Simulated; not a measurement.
# Ba: response to strain

Ba is deformed so: equal xx and yy strain of -1 %. What stress and forces result, by LAPW, PAW and all-electron datasets made for the crystal?

Program: an electronic-structure code. Level of theory: DFT PBEsol, scalar-relativistic. These are calculated values, not measurements.

**1. The system as given**

Symmetry: Im-3m, No. 229, cubic system. Conventional cell: a = 5.000 Å, b = 5.000 Å, c = 5.000 Å, α = 90.00°, β = 90.00°, γ = 90.00°. Ba (site symmetry m-3m) is surrounded by 8 Ba at 4.33 Å.

Coordinates:

```cif
data_structure
_symmetry_space_group_name_H-M 'Im-3m'
_symmetry_Int_Tables_number 229
_cell_length_a 5.0000
_cell_length_b 5.0000
_cell_length_c 5.0000
_cell_angle_alpha 90.000
_cell_angle_beta 90.000
_cell_angle_gamma 90.000
_cell_volume 125.00
loop_
_atom_site_label
_atom_site_type_symbol
_atom_site_symmetry_multiplicity
_atom_site_Wyckoff_symbol
_atom_site_fract_x
_atom_site_fract_y
_atom_site_fract_z
_atom_site_occupancy
Ba1 Ba 2 a 0.00000 0.00000 0.00000 1
```

The file gives the conventional cell by its symmetry; the runs use the cell typed in the input.

**2. After the deformation**

Space group Im-3m before, I4/mmm after.

**3. Full-potential LAPW**

File input.yaml:

```yaml
crystal:
  lattice:
    - [-2.475, 2.475, 2.5]
    - [2.475, -2.475, 2.5]
    - [2.475, 2.475, -2.5]
  atoms:
    - { symbol: Ba, position: [0.0, 0.0, 0.0] }
kpoints:
  mp_grid: { grid: [10, 10, 10] }
  band_path:
    path:
      - [0.0, 0.0, 0.0]
      - [0.0, 0.0, 0.5]
      - [0.25, 0.25, 0.25]
      - [0.0, 0.5, 0.0]
      - [0.0, 0.0, 0.0]
      - [0.5, 0.5, -0.5]
      - [0.495025, 0.504975, -0.495025]
      - [-0.495025, 0.495025, 0.495025]
      - [0.0, 0.0, 0.0]
    npoints: 5
scf:
  occupations: { method: fermi_dirac, width: 0.05 }
hamiltonian:
  xc: pbesol
  pseudopotentials: { kind: all_electron, lapw: { basis_error: 0.0005 } }
output:
  forces: true
  stress: true
  eigenvalues: true
```

On the command line:

```bash
> dft run input.yaml --threads 1 --pin off --max-ram 3072MiB --backend cpu --events-out ev --progress --plain --runs-dir out
```

What it wrote, shortened:

```text
LAPW: plane waves up to 4.659 Å⁻¹, error target 5.0e-4 eV per atom; small_component_spin mean_spin; Ba in spheres of 2.151 Å, 20 of its electrons in bands, Dirac shells []
[...]
Pseudopotentials: kind: all_electron
Pseudopotential: Ba, LAPW, valence charge 20, Koelling and Harmon's equation, gaussian nucleus
Functional definition: PBEsol
[...]
Crystal: 1 atoms, lattice volume = 61.256 Å³
Basis set: ecut = 82.70328429394598 eV, 87 PW (Γ), exchange–correlation at level 2
Bands: 14, of which v1, the nominal top of the filled ones, is band 10 counted from 1 (9 counted from 0)
Symmetry: 16 space group operations
Space group: I4/mmm (ITA 139), of the structure as read, at distance tolerance 3.9e-5 Å
k-points: 102 of 1000
[...]
SCF iter   1: F=—  HF=-221285.376293 eV  |F-HF|=—  |Δ(HF+E_count)|=         —  Δρ=2.04e-3  dr2=3.48e-3  ethr=1.72e-5  ⟨swp⟩=6.7  Hψ=11416  notcnv=0
[...]
SCF iter   7: F=-221285.379492 eV  HF=-221285.379492 eV  |F-HF|=1.69e-9  |Δ(HF+E_count)|=   1.85e-7  Δρ=3.74e-6  dr2=1.07e-8  ethr=5.36e-9  ⟨swp⟩=2.0  Hψ=4720  notcnv=0
[...]
NSCF: frozen V_eff on 41 k-points
SCF converged after 7 iterations
Free energy (F): -221285.379492 eV
[...]
E sigma→0 (E₀):  -221285.373838 eV
Entropy (-TS):   -0.011308 eV (-11.308 meV/atom)
Fermi energy:    7.809680 eV
[...]
--- Forces (eV/Å), atoms counted from 1 ---
  atom   1  Ba    -0.00000000    -0.00000000    -0.00000000
[...]
--- Stress (GPa, compression-positive) ---
       -0.429273       0.000000       0.000000
        0.000000      -0.429273       0.000000
        0.000000       0.000000      -0.474808
  P = ⅓ Tr σ = -0.4445 GPa (-4.445 kbar)
--- Band table (eV; the first three rows and the last of 102) ---
  k-point 0: bands = ["-76.7469", "-76.7469", "-76.7468", "-76.7417", "-76.7416", "-20.9750", "-5.8847", "-5.8845", "-5.8845", "5.0522", "9.6594", "9.6594", "9.7215", "11.1068"]
[...]
```

It took 5.5 s on 1 thread of Intel Xeon Platinum 8488C (Sapphire Rapids), shared host; peak memory 0.29 GiB.

Read from it: pressure -0.44 GPa; no gap.

**4. PAW on the default files**

File input.yaml:

```yaml
crystal:
  lattice:
    - [-2.475, 2.475, 2.5]
    - [2.475, -2.475, 2.5]
    - [2.475, 2.475, -2.5]
  atoms:
    - { symbol: Ba, position: [0.0, 0.0, 0.0] }
kpoints:
  mp_grid: { grid: [10, 10, 10] }
scf:
  occupations: { method: fermi_dirac, width: 0.05 }
hamiltonian:
  xc: pbesol
  pseudopotentials: { kind: paw }
output:
  forces: true
  stress: true
  eigenvalues: true
  efg: { contact_densities: true }
```

On the command line:

```bash
> dft run input.yaml --threads 1 --pin off --max-ram 3072MiB --backend cpu --events-out ev --progress --plain --runs-dir out
```

What it wrote, shortened:

```text
Ba: output.efg is read without spin–orbit coupling, which moves field gradients at and beside such atoms by some per cent and up to a factor of two; PAW files take it under magnetization.noncollinear and magnetization.spin_orbit
[...]
Pseudopotentials: kind: paw
Pseudopotential: Ba, paw, valence charge 10, recommended cutoff 420 eV (normal)
[... 1 set-up line as earlier in the session ...]
[...]
Crystal: 1 atoms, lattice volume = 61.256 Å³
Basis set: ecut = 420 eV, 1205 PW (Γ), exchange–correlation on 60×60×60 points (8 copies of the dense FFT grid, shifted against one another)
Bands: 9, of which v1, the nominal top of the filled ones, is band 5 counted from 1 (4 counted from 0)
[... 2 set-up lines as earlier in the session ...]
k-points: 102 of 1000
[...]
SCF converged after 6 iterations
Free energy (F): -5862.609513 eV
[...]
E sigma→0 (E₀):  -5862.603860 eV
Entropy (-TS):   -0.011308 eV (-11.308 meV/atom)
Fermi energy:    5.916101 eV
[...]
--- Forces (eV/Å), atoms counted from 1 ---
  atom   1  Ba     0.00000000     0.00000000     0.00000000
[...]
--- Stress (GPa, compression-positive) ---
       -0.429874       0.000000       0.000000
        0.000000      -0.429874       0.000000
        0.000000       0.000000      -0.475451
  P = ⅓ Tr σ = -0.4451 GPa (-4.451 kbar)
--- PAW observables at the nuclei: V_zz in 10²¹ V/m², potentials from the cell's mean, atoms counted from 1 ---
  atom   1  Ba V_zz =    +0.003705   η = 0.0000   by run symmetry: allowed
            electrostatic potential = -9619.009282 V   contact ρ = 2062689.732922 e/Å³
--- Band table (eV; the first three rows and the last of 102) ---
  k-point 0: bands = ["-22.8694", "-7.7785", "-7.7782", "-7.7782", "3.1586", "7.7659", "7.7659", "7.8279", "9.2133"]
[...]
```

Run time: 3.5 s. Hardware: 1 thread of Intel Xeon Platinum 8488C (Sapphire Rapids), shared host; peak memory 0.44 GiB.

Result: pressure -0.45 GPa; no gap.

**5. Datasets made for this crystal**

input.yaml, as its differences from that of step 4:

```diff
@@ -13,3 +13,3 @@
   xc: pbesol
-  pseudopotentials: { kind: paw }
+  pseudopotentials: { kind: all_electron, datasets: crystal }
 output:
```

On the command line:

```bash
> dft run input.yaml --threads 1 --pin off --max-ram 3072MiB --backend cpu --events-out ev --progress --plain --runs-dir out
```

What it wrote, shortened:

```text
[...]
Ba: output.efg is read without spin–orbit coupling, which moves field gradients at and beside such atoms by some per cent and up to a factor of two; PAW files take it under magnetization.noncollinear and magnetization.spin_orbit
[...]
[... 1 set-up line as earlier in the session ...]
Pseudopotential: Ba, paw, valence charge 10, recommended cutoff 220 eV (normal), Koelling and Harmon's equation, gaussian nucleus
[... 1 set-up line as earlier in the session ...]
[...]
Crystal: 1 atoms, lattice volume = 61.256 Å³
Basis set: ecut = 220 eV, 447 PW (Γ), exchange–correlation on 48×48×48 points (8 copies of the dense FFT grid, shifted against one another)
Bands: 9, of which v1, the nominal top of the filled ones, is band 5 counted from 1 (4 counted from 0)
[... 2 set-up lines as earlier in the session ...]
k-points: 102 of 1000
[...]
In the spheres:  the bands' charges fall short by 6.4e-7 e at most (sound up to 1e-3)
Fermi energy:    7.809648 eV
[...]
  The terms above E_closure are by the made datasets' own strengths, without shells solved beside the bands.
--- Forces (eV/Å), atoms counted from 1 ---
  atom   1  Ba     0.00000000     0.00000000     0.00000000
[...]
--- Stress (GPa, compression-positive) ---
       -0.429508       0.000000      -0.000000
        0.000000      -0.429508       0.000000
       -0.000000      -0.000000      -0.475079
  P = ⅓ Tr σ = -0.4447 GPa (-4.447 kbar)
--- PAW observables at the nuclei: V_zz in 10²¹ V/m², potentials from the cell's mean, atoms counted from 1 ---
  atom   1  Ba V_zz =    +0.004343   η = 0.0000   by run symmetry: allowed
            electrostatic potential = -9616.715387 V   contact ρ = 2062307.455385 e/Å³
--- Band table (eV; the first three rows and the last of 102) ---
  k-point 0: bands = ["-20.9752", "-5.8849", "-5.8847", "-5.8847", "5.0522", "9.6593", "9.6593"]
[...]
```

Wall time 5.3 s (1 thread of Intel Xeon Platinum 8488C (Sapphire Rapids), shared host); peak memory 0.42 GiB.

Result: pressure -0.44 GPa; no gap.

**6. Stress and forces compared**

Stress (GPa, compression positive):

```
          method     xx     yy     zz    yz    xz    xy
            LAPW  -0.43  -0.43  -0.47  0.00  0.00  0.00
             PAW  -0.43  -0.43  -0.48  0.00  0.00  0.00
crystal datasets  -0.43  -0.43  -0.48  0.00  0.00  0.00
```

| method | pressure (GPa) | Vzz Ba (10²¹ V/m²) | SCF cycles, all passes |
| --- | --- | --- | --- |
| LAPW | -0.44 | – | 7 |
| PAW | -0.45 | 0.00 | 6 |
| crystal datasets | -0.44 | 0.00 | 7 |

**7. Results**

```
                                 quantity                                              value
                                 pressure  LAPW -0.44, PAW -0.45, crystal datasets -0.44 GPa
largest shear or deviatoric stress (LAPW)                                           0.03 GPa
```

What this shows: The largest part of the stress beyond the pressure is 0.03 GPa in size, in the zz component. No run of the undeformed cell stands beside it, so the pressure holds what the given cell had before the change. PAW: stress within 0.01 GPa of LAPW. Crystal datasets: stress within 0.01 GPa of LAPW. Spin-orbit coupling is left out, though the cell holds Ba; in elements this heavy it can shift bands and gaps by tenths of an eV.
